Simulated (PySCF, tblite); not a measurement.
**C₄H₉NO₂: geometry, infrared bands, NMR shifts, spin-spin couplings, electronic excitations and core binding energies**

What infrared bands, NMR shifts, spin-spin couplings, electronic excitations and core binding energies should C₄H₉NO₂ (`CC(C)(C)[N+](=O)[O-]`) show?

Programs: tblite 0.8.0 and PySCF 2.14.0, with density-fitted response routines of our own. Each step states its level of theory. These are calculated values for one molecule in the gas phase, unless marked as measured. Atoms are numbered from 0 throughout.

**The experiment to reproduce.**

Pretsch, Buehlmann, Badertscher, Structure Determination of Organic Compounds, 4th ed. (2009) reports, for a solution: ¹³C shift of C1 against TMS 85.2 ppm; ¹³C shift of C0, C2, C3 against TMS 26.9 ppm; ¹H shift of H7, H8, H9, H10, H11 and 4 more against TMS 1.59 ppm.

How close the calculation comes is told below.

## 1. The starting structure

16 atoms, charge 0, multiplicity 1; geometry from: force field or distance geometry start.

Bonds of the start (Å): C0–C1 1.47, C1–C2 1.51, C1–C3 1.51, C1–N4 1.47, N4–O5 1.25, N4–O6 1.40, C0–H7 1.10, C0–H8 1.13, C0–H9 1.11, C2–H10 1.13, C2–H11 1.12, C2–H12 1.08, C3–H13 1.11, C3–H14 1.11, C3–H15 1.13.

## 2. Optimising the geometry with GFN2-xTB

Job settings and geometry (Å):

```
{"job": {"kind": "relax", "xc": "GFN2-xTB", "basis": "xTB"}, "charge": 0, "multiplicity": 1}
C     -0.821300    -0.691100    -1.009500
C     -0.038400     0.066400    -0.019000
C      1.124200     0.859000    -0.571200
C      0.526100    -0.914100     0.984400
N     -0.978200     0.930100     0.701100
O     -1.132900     0.813000     1.939100
O     -1.698500     1.885100    -0.028600
H     -0.587700    -1.768700    -1.020700
H     -1.899400    -0.662600    -0.667100
H     -0.780100    -0.278600    -2.042200
H      0.869700     1.953800    -0.652300
H      1.910900     0.811300     0.218900
H      1.535700     0.443900    -1.475900
H      1.589400    -1.139300     0.737100
H     -0.048000    -1.858300     0.891800
H      0.420900    -0.441000     2.002700
```

Run with:

```
> OMP_NUM_THREADS=1 python probes_run.py task.json out
```

The driver reads the jobs from task.json and runs them one after another.

The log of the run:

```text
step      E/eV     max force
  0    -654.85878    7.159
  1    -655.98163    1.699
  2    -656.04057    2.421
  3    -656.10813    0.747
  4    -656.15865    0.739
  5    -656.19432    0.801
  6    -656.23381    0.570
  7    -656.25474    0.385
  8    -656.27004    0.314
  9    -656.28450    0.423
 10    -656.30031    0.358
 11    -656.31490    0.394
 12    -656.32824    0.268
 13    -656.34004    0.306
 14    -656.34937    0.226
 15    -656.35631    0.231
 16    -656.36221    0.191
 17    -656.36811    0.253
 18    -656.37397    0.232
 19    -656.37947    0.198
 20    -656.38566    0.201
 21    -656.39527    0.366
 22    -656.41165    0.603
 23    -656.43352    0.699
 24    -656.45214    0.506
 25    -656.46212    0.242
 26    -656.46680    0.268
 27    -656.47323    0.274
 28    -656.47969    0.212
 29    -656.48562    0.153
 30    -656.49043    0.234
 31    -656.49647    0.289
 32    -656.50338    0.292
 33    -656.51168    0.249
 34    -656.51994    0.323
 35    -656.47815    0.743
 36    -656.52837    0.202
 37    -656.53131    0.141
 38    -656.53530    0.127
 39    -656.53646    0.109
 40    -656.53943    0.074
 41    -656.53986    0.048
 42    -656.54015    0.043
 43    -656.54039    0.046
 44    -656.54075    0.056
 45    -656.54106    0.037
 46    -656.54131    0.034
 47    -656.54152    0.031
 48    -656.54174    0.048
 49    -656.54195    0.041
 50    -656.54211    0.024
 51    -656.54222    0.023
 52    -656.54231    0.031
 53    -656.54242    0.036
 54    -656.54252    0.026
 55    -656.54263    0.024
 56    -656.54272    0.020
 57    -656.54281    0.032
 58    -656.54293    0.035
 59    -656.54309    0.038
 60    -656.54333    0.047
 61    -656.54361    0.038
 62    -656.54383    0.033
 63    -656.54397    0.023
 64    -656.54404    0.021
 65    -656.54409    0.016
 66    -656.54411    0.007
```

Relaxation path: (not every step is listed)

```
step  energy from step 0 (eV)  largest force (eV/Å)
   0                   0.0000                7.1589
   1                  -1.1228                1.6988
   2                  -1.1818                2.4215
   3                  -1.2493                0.7471
   4                  -1.2999                0.7385
   5                  -1.3355                0.8010
   6                  -1.3750                0.5697
   7                  -1.3960                0.3854
   8                  -1.4113                0.3141
  13                  -1.4813                0.3062
  18                  -1.5152                0.2322
  23                  -1.5747                0.6988
  28                  -1.6209                0.2117
  33                  -1.6529                0.2490
  38                  -1.6765                0.1270
  43                  -1.6816                0.0457
  48                  -1.6830                0.0479
  53                  -1.6836                0.0362
  58                  -1.6841                0.0351
  61                  -1.6848                0.0385
  62                  -1.6850                0.0333
  63                  -1.6852                0.0229
  64                  -1.6853                0.0209
  65                  -1.6853                0.0164
  66                  -1.6853                0.0073
```

Close pairs (by a distance rule), those that changed most:

```csv
bond,before (Å),after (Å),change (Å)
N4–O6,1.401,1.208,-0.193
C0–C1,1.472,1.527,+0.055
N4–O5,1.253,1.205,-0.048
C0–H8,1.132,1.088,-0.043
C3–H15,1.128,1.087,-0.040
C2–H10,1.127,1.088,-0.039
C1–N4,1.466,1.500,+0.035
C3–H13,1.115,1.087,-0.028
```

The final coordinates are the input of the step that follows.

## 3. Harmonic vibrations with GFN2-xTB

Job settings and geometry (Å):

```
{"job": {"kind": "ir", "xc": "GFN2-xTB", "basis": "xTB"}, "charge": 0, "multiplicity": 1}
C     -0.826061    -0.638599    -1.080800
C     -0.029717     0.024301     0.041233
C      1.116513     0.861557    -0.522445
C      0.457553    -0.988515     1.063720
N     -0.968027     0.986569     0.708101
O     -1.206836     0.836902     1.880140
O     -1.429644     1.860571     0.013560
H     -0.176663    -1.288373    -1.660949
H     -1.639601    -1.235923    -0.674207
H     -1.243858     0.117947    -1.741200
H      0.727516     1.633969    -1.181786
H      1.677180     1.336586     0.279944
H      1.793221     0.227361    -1.088336
H      1.134108    -1.692131     0.586259
H     -0.376865    -1.540582     1.489485
H      0.983582    -0.492696     1.875871
```

The log of the run:

```text
mode    cm-1     km/mol
  1      40.4      0.00
  2     162.9      0.30
  3     213.8      0.38
  4     223.3      0.19
  5     261.7      5.43
  6     273.5      2.67
  7     349.1      0.09
  8     354.8      3.80
  9     373.4      1.48
 10     545.8      0.09
 11     606.8      5.23
 12     722.4     22.46
 13     811.8     49.97
 14     870.7     34.30
 15     965.1      2.74
 16     966.3      2.18
 17     973.7      0.08
 18    1034.4      1.61
 19    1040.8      0.13
 20    1198.0     14.64
 21    1244.3      9.37
 22    1282.4     21.50
 23    1364.7    185.07
 24    1400.2     10.73
 25    1406.2     24.69
 26    1427.7     22.87
 27    1470.9      0.01
 28    1479.6      0.84
 29    1479.8      1.39
 30    1485.7      6.00
 31    1490.9      7.53
 32    1498.9     24.47
 33    1699.5    434.19
 34    3038.0     15.32
 35    3040.3      8.22
 36    3046.9     10.07
 37    3048.3     13.08
 38    3049.7      7.82
 39    3052.2      5.43
 40    3053.7     13.08
 41    3057.0     26.91
 42    3059.0     38.91
```

Which atoms move in the most intense modes:

| cm⁻¹ | km/mol | atoms |
| --- | --- | --- |
| 812 | 50.0 | N4 25 %, O5 23 %, O6 22 % |
| 871 | 34.3 | C1 18 %, C0 12 %, C2 12 %, C3 10 % |
| 1365 | 185.1 | N4 41 %, O6 27 %, O5 25 % |
| 1406 | 24.7 | H13 15 %, H15 14 %, H14 14 %, C3 11 % |
| 1499 | 24.5 | H14 14 %, H15 14 %, H9 14 %, H10 14 % |
| 1700 | 434.2 | N4 66 %, O5 18 %, O6 16 % |
| 3057 | 26.9 | H15 29 %, H14 26 %, H12 17 %, H7 13 % |
| 3059 | 38.9 | H13 39 %, H12 24 %, H7 19 % |

## 4. Optimising the geometry at PBE0-D3(BJ)/def2-SVP

Same as in step 3 but for these lines:

```diff
@@ -1,2 +1,2 @@
-{"job": {"kind": "ir", "xc": "GFN2-xTB", "basis": "xTB"}, "charge": 0, "multiplicity": 1}
+{"job": {"xc": "PBE0", "basis": "def2-SVP", "d3": "d3bj", "grid": 1, "kind": "geom"}, "charge": 0, "multiplicity": 1}
 C     -0.826061    -0.638599    -1.080800
```

The log of the run:

```text
step   0  E = -362.29950588  max force = 0.010239
step   1  E = -362.30093060  max force = 0.001246
step   2  E = -362.30092987  max force = 0.001494
step   3  E = -362.30094260  max force = 0.000536
step   4  E = -362.30094646  max force = 0.000189
optimisation converged
```

It took 37 s on 1 thread of Intel Xeon 6975P-C, shared host; peak memory 0.59 GiB.

Relaxation path:

```csv
step,energy from step 0 (eV),largest force component (eV/Å)
0,0.0000,0.5265
1,-0.0388,0.0641
2,-0.0387,0.0768
3,-0.0391,0.0276
4,-0.0392,0.0097
```

Close pairs (by a distance rule), those that changed most:

```
  bond  before (Å)  after (Å)  change (Å)
 C1–N4       1.500      1.537      +0.037
C3–H13       1.087      1.100      +0.013
C2–H12       1.086      1.100      +0.013
 C0–H7       1.087      1.100      +0.013
C2–H11       1.088      1.100      +0.012
 C0–H8       1.088      1.100      +0.012
C3–H15       1.087      1.098      +0.011
C3–H14       1.087      1.098      +0.011
```

The next job starts from the end point, and lists it.

| at the end point | value |
| --- | --- |
| point group (found at 0.08 Å tolerance) | Cs |
| rotational constants (GHz, main isotopes) | 3.408, 2.537, 2.141 |
| dipole moment (D) | 3.63 |

## 5. NMR shieldings: PBE0/pcSseg-1

Job settings and geometry (Å):

```
{"job": {"kind": "nmr", "xc": "PBE0", "basis": "pcSseg-1"}, "charge": 0, "multiplicity": 1}
C     -0.838349    -0.631550    -1.075235
C     -0.034106     0.026217     0.040138
C      1.101156     0.877153    -0.517010
C      0.459706    -0.983837     1.057373
N     -0.995073     1.002781     0.736535
O     -1.219052     0.847472     1.912455
O     -1.469234     1.874103     0.044830
H     -0.186002    -1.310836    -1.642672
H     -1.673161    -1.219749    -0.665677
H     -1.241869     0.126810    -1.759147
H      0.711232     1.642700    -1.200721
H      1.655607     1.374492     0.292841
H      1.802115     0.232987    -1.067160
H      1.146122    -1.682481     0.556673
H     -0.370965    -1.558026     1.488588
H      0.997421    -0.493986     1.879987
```

Level: GIAO PBE0/pcSseg-1 NMR shielding, non-relativistic, gas phase.

The log of the run:

```text
coarse grid: 13160 points
cycle   1  E = -362.2103003731  dE =  1.128e+00  |g| = 1.158e+00  |ddm| = 3.463e+00
cycle   2  E = -361.7253773919  dE =  4.849e-01  |g| = 2.110e+00  |ddm| = 1.808e+00
cycle   3  E = -362.4506363698  dE = -7.253e-01  |g| = 1.287e-01  |ddm| = 1.215e+00
cycle   4  E = -362.4532103604  dE = -2.574e-03  |g| = 8.102e-02  |ddm| = 1.632e-01
cycle   5  E = -362.4545915842  dE = -1.381e-03  |g| = 2.721e-02  |ddm| = 7.711e-02
cycle   6  E = -362.4547107891  dE = -1.192e-04  |g| = 1.079e-02  |ddm| = 2.356e-02
cycle   7  E = -362.4547319169  dE = -2.113e-05  |g| = 2.347e-03  |ddm| = 8.400e-03
cycle   8  E = -362.4547330334  dE = -1.117e-06  |g| = 3.671e-04  |ddm| = 2.221e-03
final grid: 126592 points
cycle   9  E = -362.5177437601  dE = -2.565e-05  |g| = 1.355e-02  |ddm| = 3.222e-02
cycle  10  E = -362.5176844041  dE =  5.936e-05  |g| = 2.272e-02  |ddm| = 2.477e-02
cycle  11  E = -362.5177785971  dE = -9.419e-05  |g| = 2.130e-03  |ddm| = 1.535e-02
cycle  12  E = -362.5177795267  dE = -9.295e-07  |g| = 2.364e-04  |ddm| = 1.426e-03
cycle  13  E = -362.5177795362  dE = -9.570e-09  |g| = 1.196e-04  |ddm| = 3.166e-04
cycle  14  E = -362.5177795386  dE = -2.405e-09  |g| = 6.098e-05  |ddm| = 1.188e-04
cycle  15  E = -362.5177795392  dE = -5.812e-10  |g| = 2.539e-05  |ddm| = 5.324e-05
converged SCF energy = -362.5177795392

GIAO shielding tensors (ppm)
atom      isotropic    diamagn.    paramagn.     s11        s22        s33       span
  0 C      154.008     247.053     -93.045    134.636    143.312    184.077     49.441
  1 C      101.827     247.558    -145.731     72.384     76.403    156.694     84.310
  2 C      154.044     247.068     -93.024    134.729    143.378    184.024     49.295
  3 C      157.278     247.409     -90.131    146.379    146.926    178.530     32.151
  4 N     -167.092     315.640    -482.732   -278.410   -271.537     48.671    327.080
  5 O     -333.082     397.648    -730.730   -749.360   -437.417    187.531    936.891
  6 O     -301.000     399.074    -700.074   -662.522   -445.865    205.387    867.909
  7 H       30.232      30.150       0.082     27.178     28.065     35.453      8.274
  8 H       29.926      29.841       0.086     25.906     28.121     35.751      9.845
  9 H       29.175      29.749      -0.574     25.243     27.884     34.398      9.155
 10 H       29.170      29.755      -0.585     25.242     27.870     34.399      9.157
 11 H       29.930      29.850       0.080     25.914     28.119     35.758      9.844
 12 H       30.236      30.159       0.077     27.170     28.080     35.456      8.285
 13 H       30.339      30.227       0.111     26.730     28.694     35.592      8.862
 14 H       29.521      30.022      -0.501     26.230     27.119     35.214      8.984
 15 H       29.533      30.025      -0.492     26.224     27.154     35.223      8.999
```

Wall time 18 s (1 thread of Intel Xeon 6975P-C, shared host); peak memory 0.96 GiB.

Shifts follow as δ = σ(reference) − σ, with reference shieldings (ppm) from runs at the same level and on the same kind of geometry: ¹H TMS 31.27, ¹³C TMS 184.4, ¹⁵N NH3 265.7, ¹⁷O H2O 334.6. The references are single molecules in the gas phase, so shifts against H2O, NH3, PH3, H3PO4 or CFCl3 are not on the usual liquid scales and can be off by tens of ppm. Atoms listed in one row are averaged.

```csv
atoms,environment,σ (ppm),δ (ppm),δ scaled to CDCl3,measured
C1,fully substituted sp3 carbon bonded to N,101.8,82.6,79.7,85.2
"C0, C2, C3",methyl carbon,155.1,29.3,27.9,26.9
"H7, H8, H9, H10, H11 and 4 more",hydrogen on a methyl carbon,29.78,1.48,1.62,1.59
N4,nitro nitrogen,-167.1,432.8,–,–
"O5, O6",oxygen bonded to N,-317.0,651.6,–,–
```

The scaled column applies a straight-line fit of computed shieldings to shifts measured in CDCl3 (root-mean-square error 0.21 ppm for H, 2.0 ppm for C).

Measured data from: solution, not stated per compound (mostly CDCl3 or CCl4); Pretsch, Buehlmann, Badertscher, Structure Determination of Organic Compounds, 4th ed. (2009), against TMS.

Charges from the same density, by scheme (e):

```
     atoms  Mulliken    IAO  Hirshfeld  ESP fit
C0, C2, C3     -0.15  -0.42      -0.12    -0.56
        C1     -0.44   0.10       0.07     0.50
        N4      0.35   0.56       0.25     0.69
    O5, O6     -0.31  -0.38      -0.18    -0.43
```

Mayer bond orders: C0–C1 1.00, C1–C2 1.00, C1–C3 1.03, C1–N4 0.71, N4–O5 1.61, N4–O6 1.58.

(Continued in part 2 of 3.)
